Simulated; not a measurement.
# TiCo₃: energy over volume and magnetic moment, part 2 of 3

How does the energy of TiCo₃ (Pm-3m, No. 221; 4 atoms in the cell) change over two coordinates at once? A grid of runs gives the map.

DFT PBEsol, scalar-relativistic, plane waves, PAW.

## 4. Full relaxation

Contents of input.yaml:

```yaml
crystal:
  lattice:
    - [3.549010603, 0.0, 0.0]
    - [0.0, 3.549010603, 0.0]
    - [0.0, 0.0, 3.549010603]
  atoms:
    - { symbol: Ti, position: [0.0, 0.0, 0.0], spin: -0.33 }
    - { symbol: Co, position: [0.0, 0.5, 0.5], spin: 1.11 }
    - { symbol: Co, position: [0.5, 0.0, 0.5], spin: 1.11 }
    - { symbol: Co, position: [0.5, 0.5, 0.0], spin: 1.11 }
basis:
  ecutwfc: 520.0
kpoints:
  mp_grid: { grid: [12, 12, 12] }
hamiltonian:
  xc: pbesol
scf:
  occupations: { method: gaussian, width: 0.1 }
output:
  forces: true
  stress: true
  eigenvalues: true
  populations: true
magnetization:
  spin_polarized: true
relax:
  adjacent_minimum: "off"
  f_tol: 0.005
  max_steps: 80
  cell: { stress_tol: 0.05 }
```

Launch:

```sh
$ dft run input.yaml --threads 4 --pin off --max-ram 8192MiB --backend cpu --events-out ev --progress --plain --runs-dir out
```

The program printed:

```text
Warning: RAYON_NUM_THREADS=4 ignored (pool sized by the plan → 4); use --threads N
Engine: dft, aarch64-unknown-linux-gnu
Pseudopotentials: kind: paw
Pseudopotential: Ti, paw, valence charge 12, recommended cutoff 420 eV (normal), Ti.paw
Pseudopotential: Co, paw, valence charge 17, recommended cutoff 420 eV (normal), Co.paw
Functional definition: PBEsol
  exchange = pbesol_x
  correlation = pbesol_c
Crystal: 4 atoms, lattice volume = 44.701 Å³
Basis set: ecut = 520 eV, 1213 PW (Γ), exchange–correlation on 54×54×54 points (8 copies of the dense FFT grid, shifted against one another)
Bands: 40, of which v1, the nominal top of the filled ones, is band 32 counted from 1 (31 counted from 0)
Symmetry: 48 space group operations
Space group: Pm-3m (ITA 221), of the structure as read, at distance tolerance 3.5e-5 Å
Magnetic group: BNS 221.92 (UNI 1594), of the structure as read, at distance tolerance 3.5e-5 Å
k-points: 84 of 1728
Non-local potential: Ti, projectors of the file, l = 0: 3, l = 1: 2, l = 2: 3, l = 3: 1
Non-local potential: Co, projectors of the file, l = 0: 3, l = 1: 2, l = 2: 3, l = 3: 1
PAW form: soft (Blöchl's): semilocal exchange-correlation on the pseudo side does not see the compensation charge
PAW frozen core: Ti, regenerated for the run's functional, and the local potential with it (the file was generated under x = pbe(κ = 0.804, μ = 0.2195149727645171), c = pbe(β = 0.06672455060314922))
PAW frozen core: Co, regenerated for the run's functional, and the local potential with it (the file was generated under x = pbe(κ = 0.804, μ = 0.2195149727645171), c = pbe(β = 0.06672455060314922))
PAW one-centre angular grid: Ti, 590 points (default); XC on 64 Gauss nodes
PAW one-centre angular grid: Co, 590 points (default); XC on 64 Gauss nodes
Initial density: superposition of atomic densities (chi_scale 0.1, normalization cell)
Starting moments: Σ|m| = 3.66 μB on 4 of 4 sites
Initial wavefunctions: pseudopotential atomic-orbital guess
Functional: x = pbesol(κ = 0.804, μ = 0.12345679012345678), c = pbesol(β = 0.046)
SCF iter   1: F=—  HF=-17753.525120 eV  |F-HF|=—  |Δ(HF+E_count)|=         —  Δρ=7.60e-2 (↑6.99e-2 ↓7.60e-2)  dr2=5.40e0  dr2_m=4.09e-2  M=2.563 μB ∫|m|=3.329 μB  β_m=0.30  ethr=3.10e-3  ⟨swp⟩=4.3  Hψ=20383  notcnv=0
Mixer restart at iter 1: flushing history
preconditioner: auto → Kerker (q_TF=auto, 2.889 Å⁻¹)  [metal: Δε(μ)=0.005 eV  Ē_g=10.313 eV  σ=0.100 eV  W_gap=0.03  n_scr=18 (ndim 8)  ℏωp=33.8 eV  f_vac=0.000  D(μ)=5.49/eV (n_scr^D=80)]
spin=Collinear: Kerker preconditioning applied to the charge; magnetization (m = ρ↑ − ρ↓) channel mixes plain (no charge-response kernel on spin).
SCF iter   2: F=—  HF=-17751.462644 eV  |F-HF|=—  |Δ(HF+E_count)|=    2.06e0  Δρ=3.02e-2 (↑1.85e-2 ↓3.02e-2)  dr2=8.10e-1  dr2_m=4.57e-2  M=2.628 μB ∫|m|=3.441 μB  β_m=0.35  ethr=3.10e-3  ⟨swp⟩=2.1  Hψ=11318  notcnv=0  defer=375
SCF iter   3: F=—  HF=-17752.482656 eV  |F-HF|=—  |Δ(HF+E_count)|=    1.02e0  Δρ=1.65e-2 (↑1.64e-2 ↓1.65e-2)  dr2=3.90e-1  dr2_m=2.72e-2  M=2.637 μB ∫|m|=3.485 μB  β_m=0.63  ethr=1.29e-3  ⟨swp⟩=2.0  Hψ=8218  notcnv=0  defer=375
SCF iter   4: F=—  HF=-17753.732437 eV  |F-HF|=—  |Δ(HF+E_count)|=    1.25e0  Δρ=1.99e-2 (↑1.99e-2 ↓1.54e-2)  dr2=4.35e-1  dr2_m=4.97e-3  M=2.590 μB ∫|m|=3.506 μB  β_m=0.81  ethr=6.20e-4  ⟨swp⟩=2.2  Hψ=10346  notcnv=0  defer=374
SCF iter   5: F=—  HF=-17754.022226 eV  |F-HF|=—  |Δ(HF+E_count)|=   2.90e-1  Δρ=2.83e-3 (↑2.83e-3 ↓2.53e-3)  dr2=4.13e-3  dr2_m=4.08e-4  M=2.481 μB ∫|m|=3.470 μB  β_m=0.89  ethr=6.20e-4  ⟨swp⟩=2.6  Hψ=10807  notcnv=0  defer=369
SCF iter   6: F=—  HF=-17754.033701 eV  |F-HF|=—  |Δ(HF+E_count)|=         —  Δρ=5.62e-3 (↑5.62e-3 ↓3.76e-3)  dr2=1.07e-3  dr2_m=8.66e-3  M=2.387 μB ∫|m|=3.372 μB  β_m=0.89  ethr=6.56e-6  ⟨swp⟩=2.1  Hψ=12071  notcnv=0  defer=365
Mixer restart at iter 6: flushing history
SCF iter   7: F=—  HF=-17754.034097 eV  |F-HF|=—  |Δ(HF+E_count)|=   3.96e-4  Δρ=2.34e-3 (↑8.76e-4 ↓2.34e-3)  dr2=7.51e-4  dr2_m=9.76e-4  M=2.371 μB ∫|m|=3.348 μB  β_m=0.94  ethr=1.70e-6  ⟨swp⟩=2.0  Hψ=12379  notcnv=0  defer=365
SCF iter   8: F=—  HF=-17754.035866 eV  |F-HF|=—  |Δ(HF+E_count)|=   1.77e-3  Δρ=5.51e-3 (↑5.51e-3 ↓1.11e-3)  dr2=5.16e-3  dr2_m=4.02e-3  M=2.315 μB ∫|m|=3.270 μB  β_m=0.44  ethr=1.19e-6  ⟨swp⟩=2.1  Hψ=13043  notcnv=0  defer=365  recentre
SCF iter   9: F=—  HF=-17754.034033 eV  |F-HF|=—  |Δ(HF+E_count)|=   1.83e-3  Δρ=1.55e-3 (↑6.86e-4 ↓1.55e-3)  dr2=2.03e-4  dr2_m=4.98e-4  M=2.339 μB ∫|m|=3.298 μB  β_m=0.87  ethr=1.19e-6  ⟨swp⟩=2.0  Hψ=12901  notcnv=0  defer=365
SCF iter  10: F=—  HF=-17754.034059 eV  |F-HF|=—  |Δ(HF+E_count)|=   2.67e-5  Δρ=7.94e-4 (↑3.51e-4 ↓7.94e-4)  dr2=1.22e-4  dr2_m=1.24e-4  M=2.299 μB ∫|m|=3.236 μB  β_m=0.94  ethr=3.22e-7  ⟨swp⟩=2.1  Hψ=10473  notcnv=0  defer=365
SCF iter  11: F=—  HF=-17754.034080 eV  |F-HF|=—  |Δ(HF+E_count)|=   2.03e-5  Δρ=2.61e-4 (↑2.61e-4 ↓1.95e-4)  dr2=2.15e-5  dr2_m=1.78e-5  M=2.268 μB ∫|m|=3.188 μB  β_m=0.97  ethr=1.94e-7  ⟨swp⟩=2.0  Hψ=9197  notcnv=0  defer=365
SCF iter  12: F=—  HF=-17754.034076 eV  |F-HF|=—  |Δ(HF+E_count)|=   3.66e-6  Δρ=2.12e-4 (↑2.12e-4 ↓5.65e-5)  dr2=9.58e-6  dr2_m=6.89e-6  M=2.264 μB ∫|m|=3.183 μB  β_m=0.98  ethr=3.41e-8  ⟨swp⟩=2.0  Hψ=9455  notcnv=0  defer=365
SCF iter  13: F=—  HF=-17754.034075 eV  |F-HF|=—  |Δ(HF+E_count)|=   1.43e-6  Δρ=2.23e-5 (↑2.23e-5 ↓1.37e-5)  dr2=1.51e-7  dr2_m=6.16e-8  M=2.259 μB ∫|m|=3.174 μB  β_m=0.99  ethr=1.52e-8  ⟨swp⟩=1.6  Hψ=8723  notcnv=0  defer=365
SCF iter  14: F=—  HF=-17754.034075 eV  |F-HF|=—  |Δ(HF+E_count)|=   7.06e-8  Δρ=3.31e-5 (↑3.31e-5 ↓1.63e-5)  dr2=1.23e-7  dr2_m=2.25e-7  M=2.260 μB ∫|m|=3.175 μB  β_m=0.99  ethr=2.39e-10  ⟨swp⟩=2.0  Hψ=10818  notcnv=0  defer=365
SCF iter  15: F=—  HF=-17754.034075 eV  |F-HF|=—  |Δ(HF+E_count)|=   3.04e-8  Δρ=3.68e-6 (↑3.16e-6 ↓3.68e-6)  dr2=1.49e-8  dr2_m=4.58e-11  M=2.261 μB ∫|m|=3.176 μB  β_m=1.00  ethr=1.95e-10  ⟨swp⟩=2.0  Hψ=10666  notcnv=0  defer=365
SCF iter  16: F=-17754.034075 eV  HF=-17754.034075 eV  |F-HF|=1.32e-9  |Δ(HF+E_count)|=  5.71e-10  Δρ=9.41e-7 (↑7.26e-7 ↓9.41e-7)  dr2=1.44e-9  dr2_m=1.36e-11  M=2.261 μB ∫|m|=3.176 μB  ethr=2.37e-11  ⟨swp⟩=7.3  Hψ=21575  notcnv=0
SCF 1 converged in 16 iterations: F = -17754.034075 eV  dr2 = 1.44e-9
relax step   1: F+E_penalty+E_count = -17754.03407469 eV  Δ(F+E_penalty+E_count) = +0.000e0 eV  max|allowed force component| = 1.116e-28 eV/Å  Δτ_max = 0.0000 Å  P = -0.660 GPa  Ω = 44.701 Å³  (16 SCF iters, dr2 threshold 1.00e-7 eV, accepted)
[... 73 lines left out ...]
relax step   2: F+E_penalty+E_count = -17754.04503346 eV  Δ(F+E_penalty+E_count) = -1.096e-2 eV  max|allowed force component| = 1.709e-29 eV/Å  Δτ_max = 0.0000 Å  P = -3.554 GPa  Ω = 44.618 Å³  energy of the carried Pulay correction = +2.153e-5 eV  (62 SCF iters, dr2 threshold 4.00e-7 eV, accepted)
[... 15 lines left out ...]
relax step   3: F+E_penalty+E_count = -17754.05193021 eV  Δ(F+E_penalty+E_count) = -6.897e-3 eV  max|allowed force component| = 3.504e-29 eV/Å  Δτ_max = 0.0000 Å  P = -1.340 GPa  Ω = 44.177 Å³  energy of the carried Pulay correction = +1.368e-4 eV  (10 SCF iters, dr2 threshold 4.00e-7 eV, accepted)
[... 14 lines left out ...]
relax step   4: F+E_penalty+E_count = -17754.05307000 eV  Δ(F+E_penalty+E_count) = -1.140e-3 eV  max|allowed force component| = 1.420e-29 eV/Å  Δτ_max = 0.0000 Å  P = +0.046 GPa  Ω = 43.913 Å³  energy of the carried Pulay correction = +2.061e-4 eV  (10 SCF iters, dr2 threshold 4.00e-7 eV, accepted)
[... 14 lines left out ...]
relax step   5: F+E_penalty+E_count = -17754.05287409 eV  Δ(F+E_penalty+E_count) = +1.959e-4 eV  max|allowed force component| = 9.598e-30 eV/Å  Δτ_max = 0.0000 Å  P = +0.041 GPa  Ω = 43.913 Å³  stress off target by 4.06e-2 GPa  SCF on the basis re-selected at this cell (its energy is not comparable with the rows above)  (10 SCF iters)
basis re-selected at this cell: Δ(F+E_penalty+E_count) = +1.959e-4 eV, ΔP = -0.005 GPa vs the last step (what re-selecting the basis moved, of the pressure what is left beyond the Pulay correction that the steps carried, after the strain that the cell walked since its last selection, with what the two solves' SCF thresholds leave and, on support functions, any second-order correction that the steps lacked; it is no measure of the basis error at this ecutwfc). This SCF's stress stands 4.06e-2 GPa from its target on what of the cell is left free (relax.cell.stress_tol is 5.00e-2 GPa) and its largest allowed force component is 9.60e-30 eV/Å (relax.f_tol is 5.00e-3 eV/Å): within both
SCF converged after 10 iterations
Magnetization: 0.6962 μB (31.8481 up, 31.1519 down)
Absolute magnetization: 0.9346 μB (∫|ρ↑−ρ↓|, with the PAW one-centre terms)
Spin contamination: 0.0148 ħ² per cell (⟨S²⟩ above its minimum at these occupations)
Per-site moments (μB) at R_I (Å): [(-0.07651833964134751, 1.0290600149387124), (0.27032444270479106, 1.0290600149387124), (0.2703244427047912, 1.0290600149387124), (0.27032444270479117, 1.0290600149387124)]
Free energy (F): -17754.052874 eV
Harris-Foulkes:  -17754.052874 eV  (|F-HF|=1.09e-11)
Internal energy: -17754.026866 eV  (E = F + TS)
E sigma→0 (E₀):  -17754.039870 eV
Entropy (-TS):   -0.026008 eV (-6.502 meV/atom)
Fermi energy:    18.925143 eV
--- Per-component energies (eV) ---
  E_band       = -788.868560
  E_kinetic    = 1650.086253
  E_local      = -9285.568392  (includes V_loc(G=0)·N_el)
  E_nonlocal   = 1370.598554
  E_hartree    = 3925.874328
  E_xc         = -575.405959
  E_vxc        = -742.326271  (∫ρ·V_xc dr)
  E_paw        = -5469.990181  (= ΣΔE_a)
  E_vpaw       = -1633.407116  (= ΣTr[D̂ρ^β])
  E_aug_tail   = 0.000138  (compensation charges beyond the density's cutoff)
  E_ewald      = -9370.326250
  E_core_change = 0.704642  (= ΣΔE_core)
  E_smearing   = -0.026008  (= −TS)
  E_closure    = -0.000000  (closes the sum)
  Σ components = -17754.052874   (vs F -17754.052874, Δ=0.00e0)
--- Forces (eV/Å), atoms counted from 1 ---
  atom   1  Ti    -0.00000000    -0.00000000     0.00000000
  atom   2  Co    -0.00000000     0.00000000    -0.00000000
  atom   3  Co     0.00000000     0.00000000     0.00000000
  atom   4  Co     0.00000000    -0.00000000    -0.00000000
  max |Σ_I F_I| component: 1.21e-29 eV/Å
--- Stress (GPa, compression-positive) ---
        0.040591       0.000000      -0.000000
        0.000000       0.040591      -0.000000
       -0.000000      -0.000000       0.040591
  P = ⅓ Tr σ = 0.0406 GPa (0.406 kbar)
--- Band table (eV; the first three rows and the last of 168) ---
  k-point 0 ↑: bands = ["-75.6676", "-75.6132", "-75.6132", "-39.1834", "-39.1834", "-39.1834", "-39.0138", "-39.0138", "-39.0138", "-38.9603", "-38.9603", "-38.9603", "-37.0760", "-13.4663", "-13.4663", "-13.4663", "10.6596", "14.3137", "14.3137", "14.7122", "15.1989", "15.1989", "15.1989", "17.5294", "17.5294", "17.5294", "18.6661", "18.6661", "19.2462", "19.5328", "19.5328", "19.5328", "21.5472", "21.5472", "22.2878", "22.2878", "22.2878", "22.6155", "22.6155", "22.6155"]
[... 3 lines left out ...]
--- Relaxed structure (4 steps of the walk, 4 accepted, 1 SCFs on fresh bases) ---
  F+E_penalty+E_count = -17754.05287409 eV   max|allowed force component| = 9.598e-30 eV/Å   (the final SCF, on the basis selected at the relaxed cell)
  cell:  # Å, volume = 43.9132 Å³
    - [3.528025768781059, 6.185196583584198e-34, 1.4444474582904269e-34]
    - [6.506184907648738e-34, 3.528025768781059, 0.0]
    - [-1.1234591342258874e-34, 0.0, 3.528025768781059]
  atoms:
    - { symbol: Ti, position: [-2.5614151839195236e-36, 1.8973241351404423e-36, -1.1261394343178624e-37] }
    - { symbol: Co, position: [2.879383965350603e-36, 0.5, 0.5] }
    - { symbol: Co, position: [0.5, -6.464261164456547e-37, 0.5] }
    - { symbol: Co, position: [0.5, 0.5, 5.939833486836648e-37] }
--- Löwdin populations: 4 sites ---
  site symbol       q [e]    m [muB]
     0     Ti     11.8987    -0.0954
     1     Co     16.7932     0.2712
     2     Co     16.7932     0.2712
     3     Co     16.7932     0.2712
  spilling = 0.011457 (of n_electrons = 63.000000)
```

It took 1.9 min on 4 threads of Arm Neoverse V2, shared host; peak memory 1.3 GiB.

The steps of the relaxation:

```
step  E - E(step 1) (eV/cell)  largest force component (eV/Å)  pressure (GPa)  volume (Å³)
   1                   0.0000                          0.0000           -0.66        44.70
   2                  -0.0110                          0.0000           -3.55        44.62
   3                  -0.0179                          0.0000           -1.34        44.18
   4                  -0.0190                          0.0000            0.05        43.91
   5                  -0.0188                          0.0000            0.04        43.91
```

Step 1 is the start. Step 5 repeats the geometry before it on a plane-wave basis chosen anew for that cell, so its energy need not be comparable with the rows above.

|  | before | after | change |
| --- | --- | --- | --- |
| a (Å) | 3.549 | 3.528 | -0.6 % |
| b (Å) | 3.549 | 3.528 | -0.6 % |
| c (Å) | 3.549 | 3.528 | -0.6 % |
| volume (Å³/atom) | 11.18 | 10.98 | -1.8 % |
| shortest distance (Å) | 2.510 | 2.495 | -0.6 % |
| space group (0.01 Å) | Pm-3m | Pm-3m | same |

The run keeps the 48 symmetry operations of the start, so it could not have lowered the symmetry.

By site:

```csv
atom,moment in the atom's sphere (μB),Löwdin electrons
Ti1,-0.08,11.90
Co2,0.27,16.79
Co3,0.27,16.79
Co4,0.27,16.79
```

The Löwdin counts miss 0.72 of the 63 electrons, which the atomic orbitals do not span, so they are no charges.

## 5. The same system, input altered

Contents of input.yaml:

```yaml
crystal:
  lattice:
    - [3.5280257688, 0.0, 0.0]
    - [0.0, 3.5280257688, 0.0]
    - [0.0, 0.0, 3.5280257688]
  atoms:
    - { symbol: Ti, position: [0.0, 0.0, 0.0], spin: -0.33 }
    - { symbol: Co, position: [0.0, 0.5, 0.5], spin: 1.11 }
    - { symbol: Co, position: [0.5, 0.0, 0.5], spin: 1.11 }
    - { symbol: Co, position: [0.5, 0.5, 0.0], spin: 1.11 }
basis:
  ecutwfc: "400 K"
kpoints:
  mp_grid: { grid: [12, 12, 12] }
hamiltonian:
  xc: pbesol
scf:
  occupations: { method: gaussian, width: 0.1 }
  max_iter: 100
output:
  forces: true
  eigenvalues: true
  stress: true
magnetization:
  spin_polarized: true
```

Launch:

```sh
$ dft run input.yaml --threads 4 --pin off --max-ram 8192MiB --backend cpu --events-out ev --progress --plain --runs-dir out
```

The program printed:

```text
Error: inconsistent input (basis.ecutwfc, kpoints): the smallest per-k basis holds n_pw = 0 plane waves (k-point 1, counted from 0 among those solved) but the deck needs at least 33 band(s) per channel, and no run solves more bands than the smallest per-k basis has plane waves; raise basis.ecutwfc until the smallest per-k basis, which caps the automatic band count, holds at least 33 plane waves
```

It took 0.09 s on 4 threads of Arm Neoverse V2, shared host; peak memory 0.084 GiB.

## 6. What went wrong

Nothing was computed: the input was turned down at the start. It says: «inconsistent input (basis.ecutwfc, kpoints): the smallest per-k basis holds n_pw = 0 plane waves (k-point 1, counted from 0 among those solved) but the deck needs at least 33 band(s) per channel ...»

In the input, basis.ecutwfc is 400 K. The trouble is the unit typed with the number. At this value the smallest basis holds 0 plane waves, fewer than the 33 bands to be solved.

The cure: set basis.ecutwfc to 520.0.

## 7. Reference run

Contents of input.yaml:

```yaml
crystal:
  lattice:
    - [3.5280257688, 0.0, 0.0]
    - [0.0, 3.5280257688, 0.0]
    - [0.0, 0.0, 3.5280257688]
  atoms:
    - { symbol: Ti, position: [0.0, 0.0, 0.0] }
    - { symbol: Co, position: [0.0, 0.5, 0.5], spin: 0.3 }
    - { symbol: Co, position: [0.5, 0.0, 0.5], spin: 0.3 }
    - { symbol: Co, position: [0.5, 0.5, 0.0], spin: 0.3 }
basis:
  ecutwfc: 520.0
kpoints:
  mp_grid: { grid: [12, 12, 12] }
hamiltonian:
  xc: pbesol
scf:
  occupations: { method: gaussian, width: 0.15 }
output:
  forces: true
  stress: true
  eigenvalues: true
  populations: true
magnetization:
  spin_polarized: true
```

Launch:

```sh
$ dft run input.yaml --threads 4 --pin off --max-ram 8192MiB --backend cpu --events-out ev --progress --plain --runs-dir out
```

The program printed, shortened:

```text
[...]
SCF converged after 12 iterations
Magnetization: 0.6569 μB (31.8285 up, 31.1715 down)
Absolute magnetization: 0.8821 μB (∫|ρ↑−ρ↓|, with the PAW one-centre terms)
Spin contamination: 0.0164 ħ² per cell (⟨S²⟩ above its minimum at these occupations)
[...]
        0.070640      -0.000000      -0.000000
       -0.000000       0.070640       0.000000
        0.000000       0.000000       0.070640
  P = ⅓ Tr σ = 0.0706 GPa (0.706 kbar)
--- Band table (eV; the first three rows and the last of 168) ---
[...]
--- Löwdin populations: 4 sites ---
  site symbol       q [e]    m [muB]
     0     Ti     11.8974    -0.0905
     1     Co     16.7940     0.2561
     2     Co     16.7940     0.2561
     3     Co     16.7940     0.2561
  spilling = 0.011440 (of n_electrons = 63.000000)
```

Wall time 9.8 s (4 threads of Arm Neoverse V2, shared host); peak memory 0.65 GiB.

Per atom:

```csv
atom,moment in the atom's sphere (μB),Löwdin electrons
Ti1,-0.07,11.90
Co2,0.26,16.79
Co3,0.26,16.79
Co4,0.26,16.79
```

The Löwdin counts miss 0.72 of the 63 electrons, which the atomic orbitals do not span, so they are no charges.

## 8. Setting up the map

The energy is mapped over volume and a fixed ferromagnetic moment.

First coordinate, volume per atom: 9 values from 8.23 to 13.72 Å³. Second coordinate, total spin moment of the cell, held fixed: 11 values from 0.00 to 7.60 μB.

Nothing else is relaxed (shape and fractional coordinates fixed). Points are written as (first, second).

Of the runs on the grid, 8 are shown in the steps below; the others differ only in the two coordinates.

## 9. Grid point (8.23 Å³, 7.60 μB)

Contents of input.yaml:

```yaml
crystal:
  lattice:
    - [3.2054594305, 0.0, 0.0]
    - [0.0, 3.2054594305, 0.0]
    - [0.0, 0.0, 3.2054594305]
  atoms:
    - { symbol: Ti, position: [0.0, 0.0, 0.0], spin: 1.0 }
    - { symbol: Co, position: [0.0, 0.5, 0.5], spin: 2.2 }
    - { symbol: Co, position: [0.5, 0.0, 0.5], spin: 2.2 }
    - { symbol: Co, position: [0.5, 0.5, 0.0], spin: 2.2 }
basis:
  ecutwfc: 520.0
kpoints:
  mp_grid: { grid: [12, 12, 12] }
hamiltonian:
  xc: pbesol
scf:
  occupations: { method: gaussian, width: 0.15 }
  lower_state_search: "off"
output:
  forces: true
  stress: true
  eigenvalues: true
  populations: true
magnetization:
  spin_polarized: true
  initial_magnetization: 7.6
  spin_locking: { lock_magnetization: hard }
```

Launch:

```sh
$ dft run input.yaml --threads 4 --pin off --max-ram 8192MiB --backend cpu --events-out ev --progress --plain --runs-dir out
```

The program printed, shortened:

```text
Warning: output.stress: scf.convergence.dr2_threshold = 1e-7 eV (the SCF's general default) is looser than the 4e-10 eV advised for a printed stress (1e-10 eV for each atom of the cell: 4). What an SCF threshold leaves in a stress goes as its square root, and in the free energy as the [...]
Warning: RAYON_NUM_THREADS=4 ignored (pool sized by the plan → 4); use --threads N
[...]
Pseudopotentials: kind: paw
Pseudopotential: Ti, paw, valence charge 12, recommended cutoff 420 eV (normal), Ti.paw
Pseudopotential: Co, paw, valence charge 17, recommended cutoff 420 eV (normal), Co.paw
[...]
  atom   3  Co     0.00000000    -0.00000000     0.00000000
  atom   4  Co     0.00000000     0.00000000    -0.00000000
[...]
--- Stress (GPa, compression-positive) ---
      189.060875      -0.000000       0.000000
       -0.000000     189.060875       0.000000
        0.000000       0.000000     189.060875
  P = ⅓ Tr σ = 189.0609 GPa (1890.609 kbar)
--- Band table (eV; the first three rows and the last of 168) ---
[...]
--- Löwdin populations: 4 sites ---
  site symbol       q [e]    m [muB]
     0     Ti     12.3646     1.5258
     1     Co     16.6380     1.9477
     2     Co     16.6380     1.9477
     3     Co     16.6380     1.9477
  spilling = 0.011448 (of n_electrons = 63.000000)
```

It took 5.1 s on 4 threads of Arm Neoverse V2, shared host; peak memory 0.53 GiB.

## 10. The run at (10.29 Å³, 3.04 μB)

Contents of input.yaml:

```yaml
crystal:
  lattice:
    - [3.4529205823, 0.0, 0.0]
    - [0.0, 3.4529205823, 0.0]
    - [0.0, 0.0, 3.4529205823]
  atoms:
    - { symbol: Ti, position: [0.0, 0.0, 0.0], spin: 0.4 }
    - { symbol: Co, position: [0.0, 0.5, 0.5], spin: 0.88 }
    - { symbol: Co, position: [0.5, 0.0, 0.5], spin: 0.88 }
    - { symbol: Co, position: [0.5, 0.5, 0.0], spin: 0.88 }
basis:
  ecutwfc: 520.0
kpoints:
  mp_grid: { grid: [12, 12, 12] }
hamiltonian:
  xc: pbesol
scf:
  occupations: { method: gaussian, width: 0.15 }
  lower_state_search: "off"
output:
  forces: true
  stress: true
  eigenvalues: true
  populations: true
magnetization:
  spin_polarized: true
  initial_magnetization: 3.04
  spin_locking: { lock_magnetization: hard }
```

Launch:

```sh
$ dft run input.yaml --threads 4 --pin off --max-ram 8192MiB --backend cpu --events-out ev --progress --plain --runs-dir out
```

The program printed, shortened:

```text
[...]
SCF converged after 11 iterations
Stability checked in part: among states of this total moment the steps that led to this state did not find it unstable. No probe was made; neither looks for a lower state of another moment (fixed_total_moment; see scf.lower_state_search)
Magnetization: 3.0400 μB (33.0200 up, 29.9800 down)
Absolute magnetization: 3.6109 μB (∫|ρ↑−ρ↓|, with the PAW one-centre terms)
[...]
       25.060350       0.000000       0.000000
        0.000000      25.060350       0.000000
        0.000000       0.000000      25.060350
  P = ⅓ Tr σ = 25.0604 GPa (250.604 kbar)
--- Band table (eV; the first three rows and the last of 168) ---
[...]
--- Löwdin populations: 4 sites ---
  site symbol       q [e]    m [muB]
     0     Ti     11.9623    -0.2303
     1     Co     16.7690     1.1026
     2     Co     16.7690     1.1026
     3     Co     16.7690     1.1026
  spilling = 0.011597 (of n_electrons = 63.000000)
```

Run time: 6.3 s. Hardware: 4 threads of Arm Neoverse V2, shared host; peak memory 0.56 GiB.

[end of part 2 of 3]
